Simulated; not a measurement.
# GaP: single points about a listed cell

A set of self-consistent runs on GaP under random distortions, further strains and shifts, swapped elements, distortions that keep the symmetry, to map its energy surface near the listed cell.

Program: an electronic-structure code. Level of theory: DFT PBEsol, scalar-relativistic, plane waves, PAW. These are calculated values, not measurements.

### Step 1. The structure to begin with

It takes space group F-43m (No. 216, cubic). Conventional cell: a = 5.450 Å, b = 5.450 Å, c = 5.450 Å, α = 90.00°, β = 90.00°, γ = 90.00°. Ga (site symmetry -43m) is surrounded by 4 P at 2.36 Å. Around P (site symmetry -43m) lie 4 Ga at 2.36 Å.

Structure file:

```cif
data_structure
_symmetry_space_group_name_H-M 'P 1'
_symmetry_Int_Tables_number 1
_cell_length_a 3.8541
_cell_length_b 3.8541
_cell_length_c 3.8541
_cell_angle_alpha 60.000
_cell_angle_beta 60.000
_cell_angle_gamma 60.000
_cell_volume 40.48
loop_
_atom_site_label
_atom_site_type_symbol
_atom_site_fract_x
_atom_site_fract_y
_atom_site_fract_z
_atom_site_occupancy
Ga1 Ga 0.00000 0.00000 0.00000 1
P1 P 0.75000 0.75000 0.75000 1
```

The structure comes from the Crystallography Open Database.

### Step 2. A distortion of lower symmetry

What differs from the listed cell: strain xx, yy, zz, yz, xz, xy = -1.1, -0.7, -0.7, -1.0, +0.0, +0.0 %; atoms moved by 0.03 Å root mean square, at most 0.03 Å.

Input file input.yaml:

```yaml
crystal:
  lattice:
    - [0.0, 2.679411295, 2.679411295]
    - [2.69450918, -0.0272525, 2.706663795]
    - [2.69450918, 2.706663795, -0.0272525]
  atoms:
    - { symbol: Ga, position: [-0.0055040822, 0.0055040822, 0.0055040822] }
    - { symbol: P, position: [0.7555040822, 0.7444959178, 0.7444959178] }
basis:
  ecutwfc: 420
kpoints:
  mp_grid: { grid: [8, 8, 8] }
hamiltonian:
  xc: pbesol
scf:
  occupations: { method: gaussian, width: 0.02 }
output:
  forces: true
  stress: true
  eigenvalues: true
```

Output, shortened:

```text
Warning: RAYON_NUM_THREADS=1 ignored (pool sized by the plan → 1); use --threads N
[...]
Pseudopotentials: kind: paw
Pseudopotential: Ga, paw, valence charge 13, recommended cutoff 420 eV (normal), Ga.paw
Pseudopotential: P, paw, valence charge 5, recommended cutoff 420 eV (normal), P.paw
Functional definition: PBEsol
[...]
Crystal: 2 atoms, lattice volume = 39.476 Å³
Basis set: ecut = 420 eV, 757 PW (Γ), exchange–correlation on 54×54×54 points (8 copies of the dense FFT grid, shifted against one another)
Bands: 13, of which v1, the nominal top of the filled ones, is band 9 counted from 1 (8 counted from 0)
Symmetry: 4 space group operations
Space group: Imm2 (ITA 44), of the structure as read, at distance tolerance 3.4e-5 Å
k-points: 95 of 512 (time reversal used)
[...]
SCF iter   1: F=—  HF=-4484.042866 eV  |F-HF|=—  |Δ(HF+E_count)|=         —  Δρ=4.45e-3  dr2=1.24e-2  ethr=1.77e-3  ⟨swp⟩=6.6  Hψ=8420  notcnv=0
[...]
SCF iter   6: F=-4484.037823 eV  HF=-4484.037823 eV  |F-HF|=1.91e-8  |Δ(HF+E_count)|=   2.89e-7  Δρ=9.28e-6  dr2=1.90e-8  ethr=5.56e-10  ⟨swp⟩=7.0  Hψ=6607  notcnv=0
[...]
SCF converged after 6 iterations
Free energy (F): -4484.037823 eV
[...]
E sigma→0 (E₀):  -4484.037823 eV
Fermi energy:    8.043850 eV
[...]
--- Forces (eV/Å), atoms counted from 1 ---
  atom   1  Ga    -0.45020451     0.00000000     0.00000000
  atom   2  P      0.45020122    -0.00000000     0.00000000
[...]
--- Stress (GPa, compression-positive) ---
        1.731056      -0.000000      -0.000000
       -0.000000       1.566905      -0.102065
       -0.000000      -0.102065       1.566905
  P = ⅓ Tr σ = 1.6216 GPa (16.216 kbar)
--- Band table (eV; the first three rows and the last of 95) ---
  k-point 0: bands = ["-7.2938", "-7.2882", "-7.2799", "-7.1793", "-7.1787", "-5.3920", "7.0899", "7.3370", "7.5222", "9.2422", "11.0973", "11.1413", "11.1874"]
[...]
```

Wall time 4 s (1 thread of an Arm CPU, shared host); peak memory 0.34 GiB.

Sizes of the forces (eV/Å): Ga1 0.45, P2 0.45.

### Step 3. One element swapped, cell strained: P → Bi, probe on a coarse mesh

Against the listed cell: Bi takes all sites of P, and lengths are scaled by 1.107 as a first guess of the size; strain xx, yy, zz, yz, xz, xy = -2.5, -2.5, -2.5, +0.0, +0.0, +0.0 %.

Input file input.yaml:

```yaml
crystal:
  lattice:
    - [0.0, 2.9437329831, 2.9437329831]
    - [2.9437329831, 0.0, 2.9437329831]
    - [2.9437329831, 2.9437329831, 0.0]
  atoms:
    - { symbol: Ga, position: [0.0, 0.0, 0.0] }
    - { symbol: Bi, position: [0.75, 0.75, 0.75] }
basis:
  ecutwfc: 420
kpoints:
  mp_grid: { grid: [6, 6, 6] }
hamiltonian:
  xc: pbesol
scf:
  occupations: { method: gaussian, width: 0.1 }
output:
  forces: true
  stress: true
  eigenvalues: true
```

Output, shortened:

```text
Warning: RAYON_NUM_THREADS=1 ignored (pool sized by the plan → 1); use --threads N
[...]
[... 2 set-up lines as earlier in the session ...]
Pseudopotential: Bi, paw, valence charge 15, recommended cutoff 420 eV (normal), Bi.paw
[... 1 set-up line as earlier in the session ...]
[...]
Crystal: 2 atoms, lattice volume = 51.018 Å³
Basis set: ecut = 420 eV, 965 PW (Γ), exchange–correlation on 60×60×60 points (8 copies of the dense FFT grid, shifted against one another)
Bands: 18, of which v1, the nominal top of the filled ones, is band 14 counted from 1 (13 counted from 0)
Symmetry: 24 space group operations
Space group: F-43m (ITA 216), of the structure as read, at distance tolerance 3.7e-5 Å
k-points: 16 of 216 (time reversal used)
[...]
SCF iter   1: F=—  HF=-15984.570886 eV  |F-HF|=—  |Δ(HF+E_count)|=         —  Δρ=2.17e-3  dr2=2.56e-3  ethr=1.77e-3  ⟨swp⟩=5.3  Hψ=1320  notcnv=0
[...]
SCF iter   6: F=-15984.571152 eV  HF=-15984.571152 eV  |F-HF|=4.51e-10  |Δ(HF+E_count)|=   1.01e-7  Δρ=2.27e-6  dr2=1.15e-9  ethr=3.55e-10  ⟨swp⟩=4.0  Hψ=1249  notcnv=0
[...]
SCF converged after 6 iterations
Free energy (F): -15984.571152 eV
[...]
E sigma→0 (E₀):  -15984.570501 eV
Entropy (-TS):   -0.001301 eV (-0.651 meV/atom)
Fermi energy:    10.771618 eV
[...]
--- Forces (eV/Å), atoms counted from 1 ---
  atom   1  Ga    -0.00000000     0.00000000     0.00000000
  atom   2  Bi     0.00000000     0.00000000    -0.00000000
[...]
--- Stress (GPa, compression-positive) ---
       15.396468       0.000000      -0.000000
        0.000000      15.396468       0.000000
        0.000000       0.000000      15.396468
  P = ⅓ Tr σ = 15.3965 GPa (153.965 kbar)
--- Band table (eV; the first three rows and the last of 16) ---
  k-point 0: bands = ["-12.3450", "-12.3450", "-12.3450", "-12.2630", "-12.2630", "-4.8705", "-4.8705", "-4.8705", "-4.7944", "-4.7944", "-3.1114", "10.3531", "10.8800", "10.8800", "10.8800", "13.4808", "13.4808", "13.4808"]
[...]
```

Wall time 1.4 s (1 thread of an Arm CPU, shared host); peak memory 0.3 GiB.

### Step 4. Substitution of an element, cell strained: P → Bi

input.yaml: that of step 3 with these lines changed.

```diff
@@ -11,3 +11,3 @@
 kpoints:
-  mp_grid: { grid: [6, 6, 6] }
+  mp_grid: { grid: [12, 12, 12] }
 hamiltonian:
```

Output, shortened:

```text
Warning: RAYON_NUM_THREADS=1 ignored (pool sized by the plan → 1); use --threads N
[...]
[... 4 set-up lines as earlier in the session ...]
[...]
Crystal: 2 atoms, lattice volume = 51.018 Å³
Basis set: ecut = 420 eV, 965 PW (Γ), exchange–correlation on 60×60×60 points (8 copies of the dense FFT grid, shifted against one another)
Bands: 18, of which v1, the nominal top of the filled ones, is band 14 counted from 1 (13 counted from 0)
[... 2 set-up lines as earlier in the session ...]
k-points: 72 of 1728 (time reversal used)
[...]
SCF iter   1: F=—  HF=-15984.618687 eV  |F-HF|=—  |Δ(HF+E_count)|=         —  Δρ=2.41e-3  dr2=3.58e-3  ethr=1.77e-3  ⟨swp⟩=5.3  Hψ=5891  notcnv=0
[...]
SCF iter   7: F=-15984.618891 eV  HF=-15984.618891 eV  |F-HF|=2.04e-8  |Δ(HF+E_count)|=   3.40e-7  Δρ=6.20e-6  dr2=3.45e-8  ethr=3.57e-10  ⟨swp⟩=6.1  Hψ=6103  notcnv=0
[...]
SCF converged after 7 iterations
Free energy (F): -15984.618891 eV
[...]
E sigma→0 (E₀):  -15984.618481 eV
Entropy (-TS):   -0.000819 eV (-0.409 meV/atom)
Fermi energy:    10.786178 eV
[...]
--- Forces (eV/Å), atoms counted from 1 ---
  atom   1  Ga    -0.00000000    -0.00000000    -0.00000000
  atom   2  Bi     0.00000000     0.00000000    -0.00000000
[...]
--- Stress (GPa, compression-positive) ---
       15.226051      -0.000000       0.000000
       -0.000000      15.226051       0.000000
        0.000000       0.000000      15.226051
  P = ⅓ Tr σ = 15.2261 GPa (152.261 kbar)
--- Band table (eV; the first three rows and the last of 72) ---
  k-point 0: bands = ["-12.3606", "-12.3606", "-12.3606", "-12.2784", "-12.2784", "-4.8759", "-4.8759", "-4.8759", "-4.7997", "-4.7997", "-3.1197", "10.3456", "10.8720", "10.8720", "10.8720", "13.4770", "13.4770", "13.4770"]
[...]
```

Wall time 4.7 s (1 thread of an Arm CPU, shared host); peak memory 0.37 GiB.

### Step 5. Strain and moves within a subgroup

What differs from the listed cell: strain xx, yy, zz, yz, xz, xy = -2.3, -2.3, -2.3, -1.0, +1.0, +1.0 %; atoms moved by 0.06 Å root mean square, at most 0.06 Å.

Input file input.yaml:

```yaml
crystal:
  lattice:
    - [0.054505, 2.6353440025, 2.6353440025]
    - [2.6898490025, 0.0, 2.6898490025]
    - [2.6898490025, 2.6898490025, 0.0]
  atoms:
    - { symbol: Ga, position: [-0.0190667, 0.0063555667, 0.0063555667] }
    - { symbol: P, position: [0.7690667, 0.7436444333, 0.7436444333] }
basis:
  ecutwfc: 420
kpoints:
  mp_grid: { grid: [8, 8, 8] }
hamiltonian:
  xc: pbesol
scf:
  occupations: { method: gaussian, width: 0.02 }
output:
  forces: true
  stress: true
  eigenvalues: true
```

Output, shortened:

```text
Warning: RAYON_NUM_THREADS=1 ignored (pool sized by the plan → 1); use --threads N
[...]
[... 4 set-up lines as earlier in the session ...]
[...]
Crystal: 2 atoms, lattice volume = 37.741 Å³
Basis set: ecut = 420 eV, 737 PW (Γ), exchange–correlation on 50×54×54 points (8 copies of the dense FFT grid, shifted against one another)
Bands: 13, of which v1, the nominal top of the filled ones, is band 9 counted from 1 (8 counted from 0)
Symmetry: 6 space group operations
Space group: R3m (ITA 160), of the structure as read, at distance tolerance 3.4e-5 Å
k-points: 65 of 512 (time reversal used)
[...]
SCF iter   1: F=—  HF=-4483.967812 eV  |F-HF|=—  |Δ(HF+E_count)|=         —  Δρ=4.49e-3  dr2=1.13e-2  ethr=1.77e-3  ⟨swp⟩=6.4  Hψ=5762  notcnv=0
[...]
SCF iter   6: F=-4483.962925 eV  HF=-4483.962925 eV  |F-HF|=7.13e-9  |Δ(HF+E_count)|=   2.22e-7  Δρ=6.47e-6  dr2=8.42e-9  ethr=5.56e-10  ⟨swp⟩=7.0  Hψ=4349  notcnv=0
[...]
SCF converged after 6 iterations
Free energy (F): -4483.962925 eV
[...]
E sigma→0 (E₀):  -4483.962925 eV
Fermi energy:    8.722900 eV
[...]
--- Forces (eV/Å), atoms counted from 1 ---
  atom   1  Ga    -0.47858738     0.47858738     0.47858738
  atom   2  P      0.47858636    -0.47858636    -0.47858636
[...]
--- Stress (GPa, compression-positive) ---
        6.141093       0.580373       0.580373
        0.580373       6.141093      -0.580373
        0.580373      -0.580373       6.141093
  P = ⅓ Tr σ = 6.1411 GPa (61.411 kbar)
--- Band table (eV; the first three rows and the last of 65) ---
  k-point 0: bands = ["-6.8020", "-6.8020", "-6.7830", "-6.6702", "-6.6702", "-5.1417", "7.6804", "7.6804", "8.3698", "10.1548", "11.6762", "11.6762", "11.9311"]
[...]
```

It took 2.9 s on 1 thread of an Arm CPU, shared host; peak memory 0.32 GiB.

### Step 6. Strain and moves within the space group

What differs from the listed cell: strain xx, yy, zz, yz, xz, xy = +2.8, +2.8, +2.8, +0.0, +0.0, +0.0 %.

Input file input.yaml:

```yaml
crystal:
  lattice:
    - [0.0, 2.80035789, 2.80035789]
    - [2.80035789, 0.0, 2.80035789]
    - [2.80035789, 2.80035789, 0.0]
  atoms:
    - { symbol: Ga, position: [0.0, 0.0, 0.0] }
    - { symbol: P, position: [0.75, 0.75, 0.75] }
basis:
  ecutwfc: 420
kpoints:
  mp_grid: { grid: [8, 8, 8] }
hamiltonian:
  xc: pbesol
scf:
  occupations: { method: gaussian, width: 0.02 }
output:
  forces: true
  stress: true
  eigenvalues: true
  populations: true
```

Output, shortened:

```text
Warning: RAYON_NUM_THREADS=1 ignored (pool sized by the plan → 1); use --threads N
[...]
[... 4 set-up lines as earlier in the session ...]
[...]
Crystal: 2 atoms, lattice volume = 43.921 Å³
Basis set: ecut = 420 eV, 869 PW (Γ), exchange–correlation on 54×54×54 points (8 copies of the dense FFT grid, shifted against one another)
Bands: 13, of which v1, the nominal top of the filled ones, is band 9 counted from 1 (8 counted from 0)
[... 1 set-up line as earlier in the session ...]
Space group: F-43m (ITA 216), of the structure as read, at distance tolerance 3.5e-5 Å
k-points: 29 of 512 (time reversal used)
[...]
SCF iter   1: F=—  HF=-4483.982455 eV  |F-HF|=—  |Δ(HF+E_count)|=         —  Δρ=4.37e-3  dr2=1.46e-2  ethr=1.77e-3  ⟨swp⟩=6.6  Hψ=2539  notcnv=0
[...]
SCF iter   6: F=-4483.977606 eV  HF=-4483.977606 eV  |F-HF|=3.21e-9  |Δ(HF+E_count)|=   5.23e-7  Δρ=4.61e-6  dr2=6.94e-9  ethr=5.56e-10  ⟨swp⟩=7.0  Hψ=2005  notcnv=0
[...]
SCF converged after 6 iterations
Free energy (F): -4483.977606 eV
[...]
E sigma→0 (E₀):  -4483.977606 eV
Fermi energy:    6.554013 eV
[...]
--- Forces (eV/Å), atoms counted from 1 ---
  atom   1  Ga    -0.00000000     0.00000000    -0.00000000
  atom   2  P      0.00000000    -0.00000000     0.00000000
[...]
--- Stress (GPa, compression-positive) ---
       -6.146257       0.000000      -0.000000
       -0.000000      -6.146257       0.000000
       -0.000000       0.000000      -6.146257
  P = ⅓ Tr σ = -6.1463 GPa (-61.463 kbar)
--- Band table (eV; the first three rows and the last of 29) ---
  k-point 0: bands = ["-8.4301", "-8.4301", "-8.4301", "-8.3527", "-8.3527", "-5.9252", "6.0082", "6.0082", "6.0082", "7.0994", "9.8377", "9.8377", "9.8377"]
[...]
--- Löwdin populations: 2 sites ---
  site symbol       q [e]
     0     Ga     12.9619
     1      P      4.9919
  spilling = 0.002567 (of n_electrons = 18.000000)
```

Run time: 1.9 s. Hardware: 1 thread of an Arm CPU, shared host; peak memory 0.29 GiB.

Per atom:

| atom | Löwdin electrons |
| --- | --- |
| Ga1 | 12.96 |
| P2 | 4.99 |

### Step 7. Random moves and strain, cell strained

The change: strain xx, yy, zz, yz, xz, xy = +2.1, +1.7, +2.0, +0.2, +0.5, -0.1 %; atoms moved by 0.06 Å root mean square, at most 0.06 Å.

Input file input.yaml:

```yaml
crystal:
  lattice:
    - [0.0121818675, 2.7753128425, 2.783515845]
    - [2.7967878125, 0.0035155725, 2.79218214]
    - [2.78171718, 2.768908505, 0.018586205]
  atoms:
    - { symbol: Ga, position: [0.0033923493, 0.0154609669, -0.0041152188] }
    - { symbol: P, position: [0.7466076507, 0.7345390331, 0.7541152188] }
basis:
  ecutwfc: 420
kpoints:
  mp_grid: { grid: [8, 8, 8] }
hamiltonian:
  xc: pbesol
scf:
  occupations: { method: gaussian, width: 0.02 }
output:
  forces: true
  stress: true
  eigenvalues: true
```

Output, shortened:

```text
Warning: RAYON_NUM_THREADS=1 ignored (pool sized by the plan → 1); use --threads N
[...]
[... 4 set-up lines as earlier in the session ...]
[...]
Crystal: 2 atoms, lattice volume = 42.846 Å³
Basis set: ecut = 420 eV, 869 PW (Γ), exchange–correlation on 54×54×54 points (8 copies of the dense FFT grid, shifted against one another)
Bands: 13, of which v1, the nominal top of the filled ones, is band 9 counted from 1 (8 counted from 0)
Symmetry: 1 space group operations
Space group: P1 (ITA 1), of the structure as read, at distance tolerance 3.5e-5 Å
k-points: 260 of 512 (time reversal used)
[...]
SCF iter   1: F=—  HF=-4483.953580 eV  |F-HF|=—  |Δ(HF+E_count)|=         —  Δρ=4.30e-3  dr2=1.36e-2  ethr=1.77e-3  ⟨swp⟩=6.6  Hψ=23103  notcnv=0
[...]
SCF iter   6: F=-4483.948661 eV  HF=-4483.948661 eV  |F-HF|=5.93e-9  |Δ(HF+E_count)|=   4.27e-7  Δρ=6.13e-6  dr2=1.36e-8  ethr=5.56e-10  ⟨swp⟩=7.0  Hψ=18124  notcnv=0
[...]
SCF converged after 6 iterations
Free energy (F): -4483.948661 eV
[...]
E sigma→0 (E₀):  -4483.948661 eV
Fermi energy:    7.088340 eV
[...]
--- Forces (eV/Å), atoms counted from 1 ---
  atom   1  Ga    -0.55647265     0.15511067    -0.88400921
  atom   2  P      0.55647352    -0.15511588     0.88400967
[...]
--- Stress (GPa, compression-positive) ---
       -4.332483      -1.979369      -0.096247
       -1.979369      -3.901825      -1.450349
       -0.096247      -1.450349      -4.422473
  P = ⅓ Tr σ = -4.2189 GPa (-42.189 kbar)
--- Band table (eV; the first three rows and the last of 260) ---
  k-point 0: bands = ["-8.2218", "-8.2008", "-8.1903", "-8.1166", "-8.1158", "-5.8093", "5.9066", "6.3326", "6.6102", "7.5835", "9.9359", "10.1510", "10.3505"]
[...]
```

Wall time 12 s (1 thread of an Arm CPU, shared host); peak memory 0.44 GiB.

### Step 8. Substitution of an element, cell strained: P → As, probe on a coarse mesh

Against the listed cell: As takes all sites of P, and lengths are scaled by 1.031 as a first guess of the size; strain xx, yy, zz, yz, xz, xy = -3.6, -3.6, -3.6, +0.0, +0.0, +0.0 %.

Input file input.yaml:

```yaml
crystal:
  lattice:
    - [0.0, 2.7088696766, 2.7088696766]
    - [2.7088696766, 0.0, 2.7088696766]
    - [2.7088696766, 2.7088696766, 0.0]
  atoms:
    - { symbol: Ga, position: [0.0, 0.0, 0.0] }
    - { symbol: As, position: [0.75, 0.75, 0.75] }
basis:
  ecutwfc: 420
kpoints:
  mp_grid: { grid: [6, 6, 6] }
hamiltonian:
  xc: pbesol
scf:
  occupations: { method: gaussian, width: 0.1 }
output:
  forces: true
  stress: true
  eigenvalues: true
```

Output, shortened:

```text
Warning: RAYON_NUM_THREADS=1 ignored (pool sized by the plan → 1); use --threads N
[...]
[... 2 set-up lines as earlier in the session ...]
Pseudopotential: As, paw, valence charge 15, recommended cutoff 420 eV (normal), As.paw
[... 1 set-up line as earlier in the session ...]
[...]
Crystal: 2 atoms, lattice volume = 39.755 Å³
Basis set: ecut = 420 eV, 749 PW (Γ), exchange–correlation on 54×54×54 points (8 copies of the dense FFT grid, shifted against one another)
Bands: 18, of which v1, the nominal top of the filled ones, is band 14 counted from 1 (13 counted from 0)
[... 1 set-up line as earlier in the session ...]
Space group: F-43m (ITA 216), of the structure as read, at distance tolerance 3.4e-5 Å
k-points: 16 of 216 (time reversal used)
[...]
SCF iter   1: F=—  HF=-8556.648134 eV  |F-HF|=—  |Δ(HF+E_count)|=         —  Δρ=2.81e-3  dr2=4.08e-3  ethr=1.77e-3  ⟨swp⟩=5.1  Hψ=1381  notcnv=0
[...]
SCF iter   6: F=-8556.645772 eV  HF=-8556.645772 eV  |F-HF|=6.02e-10  |Δ(HF+E_count)|=   1.69e-7  Δρ=2.79e-6  dr2=2.30e-9  ethr=3.57e-10  ⟨swp⟩=5.0  Hψ=1267  notcnv=0
[...]
SCF converged after 6 iterations
Free energy (F): -8556.645772 eV
[...]
E sigma→0 (E₀):  -8556.645772 eV
Fermi energy:    10.461946 eV
[...]
--- Forces (eV/Å), atoms counted from 1 ---
  atom   1  Ga    -0.00000000     0.00000000    -0.00000000
  atom   2  As     0.00000000    -0.00000000     0.00000000
[...]
--- Stress (GPa, compression-positive) ---
       12.266947       0.000000      -0.000000
       -0.000000      12.266947       0.000000
       -0.000000       0.000000      12.266947
  P = ⅓ Tr σ = 12.2669 GPa (122.669 kbar)
--- Band table (eV; the first three rows and the last of 16) ---
  k-point 0: bands = ["-25.4247", "-25.4247", "-25.4247", "-25.4090", "-25.4090", "-5.1599", "-5.1599", "-5.1599", "-5.0435", "-5.0435", "-3.8349", "9.9222", "9.9222", "9.9222", "11.3492", "13.6306", "13.6306", "13.6306"]
[...]
```

It took 1.2 s on 1 thread of an Arm CPU, shared host; peak memory 0.29 GiB.

### Step 9. One element swapped, cell strained: P → As

input.yaml: that of step 8 with these lines changed.

```diff
@@ -11,3 +11,3 @@
 kpoints:
-  mp_grid: { grid: [6, 6, 6] }
+  mp_grid: { grid: [10, 10, 10] }
 hamiltonian:
@@ -15,3 +15,3 @@
 scf:
-  occupations: { method: gaussian, width: 0.1 }
+  occupations: { method: gaussian, width: 0.02 }
 output:
```

Output, shortened:

```text
Warning: RAYON_NUM_THREADS=1 ignored (pool sized by the plan → 1); use --threads N
[...]
[... 4 set-up lines as earlier in the session ...]
[...]
Crystal: 2 atoms, lattice volume = 39.755 Å³
Basis set: ecut = 420 eV, 749 PW (Γ), exchange–correlation on 54×54×54 points (8 copies of the dense FFT grid, shifted against one another)
Bands: 18, of which v1, the nominal top of the filled ones, is band 14 counted from 1 (13 counted from 0)
[... 2 set-up lines as earlier in the session ...]
k-points: 47 of 1000 (time reversal used)
[...]
SCF iter   1: F=—  HF=-8556.673515 eV  |F-HF|=—  |Δ(HF+E_count)|=         —  Δρ=3.45e-3  dr2=5.92e-3  ethr=1.77e-3  ⟨swp⟩=6.0  Hψ=4109  notcnv=0
[...]
SCF iter   6: F=-8556.671025 eV  HF=-8556.671025 eV  |F-HF|=4.32e-9  |Δ(HF+E_count)|=   1.80e-7  Δρ=4.81e-6  dr2=5.16e-9  ethr=3.57e-10  ⟨swp⟩=5.0  Hψ=3798  notcnv=0
[...]
SCF converged after 6 iterations
Free energy (F): -8556.671025 eV
[...]
E sigma→0 (E₀):  -8556.671025 eV
Fermi energy:    10.456076 eV
[...]
--- Forces (eV/Å), atoms counted from 1 ---
  atom   1  Ga    -0.00000000     0.00000000     0.00000000
  atom   2  As     0.00000000    -0.00000000     0.00000000
[...]
--- Stress (GPa, compression-positive) ---
       12.241947      -0.000000      -0.000000
        0.000000      12.241947       0.000000
        0.000000       0.000000      12.241947
  P = ⅓ Tr σ = 12.2419 GPa (122.419 kbar)
--- Band table (eV; the first three rows and the last of 47) ---
  k-point 0: bands = ["-25.4446", "-25.4446", "-25.4446", "-25.4288", "-25.4288", "-5.1587", "-5.1587", "-5.1587", "-5.0419", "-5.0419", "-3.8429", "9.9130", "9.9130", "9.9130", "11.3424", "13.6282", "13.6282", "13.6282"]
[...]
```

Wall time 2.8 s (1 thread of an Arm CPU, shared host); peak memory 0.33 GiB.

### Step 10. Summary of results

| step | case | energy (meV/atom) | pressure (GPa) | largest force (eV/Å) | gap on the mesh (eV) |
| --- | --- | --- | --- | --- | --- |
| 2 | a distortion of lower symmetry | +0.0 | 1.6 | 0.45 | 1.04 |
| 4 | substitution of an element, cell strained: P → Bi | n/a | 15.2 | 0.00 | 0.00 |
| 5 | strain and moves within a subgroup | +37.4 | 6.1 | 0.83 | 0.71 |
| 6 | strain and moves within the space group | +30.1 | -6.1 | 0.00 | 1.09 |
| 7 | random moves and strain, cell strained | +44.6 | -4.2 | 1.06 | 0.96 |
| 9 | one element swapped, cell strained: P → As | n/a | 12.2 | 0.00 | 1.09 |

Energies are counted from step 2, with the smearing taken to zero. Other atoms or functionals have another zero of energy (n/a). A gap of 0.00 means none on the mesh at this level.

Among the distorted cells of the listed formula and level the largest force, 1.06 eV/Å, comes in step 7, shared by 2 atoms. The pressure is 6.1 GPa in the smallest cell and -6.1 GPa in the largest; between them shape and moved atoms count too. Among the distorted cells of the listed formula and level the gap runs from 0.71 eV to 1.09 eV. These runs have no spin-orbit coupling; with Bi it would split and shift bands.

These are semilocal Kohn-Sham gaps, which aren't the measured quantity.
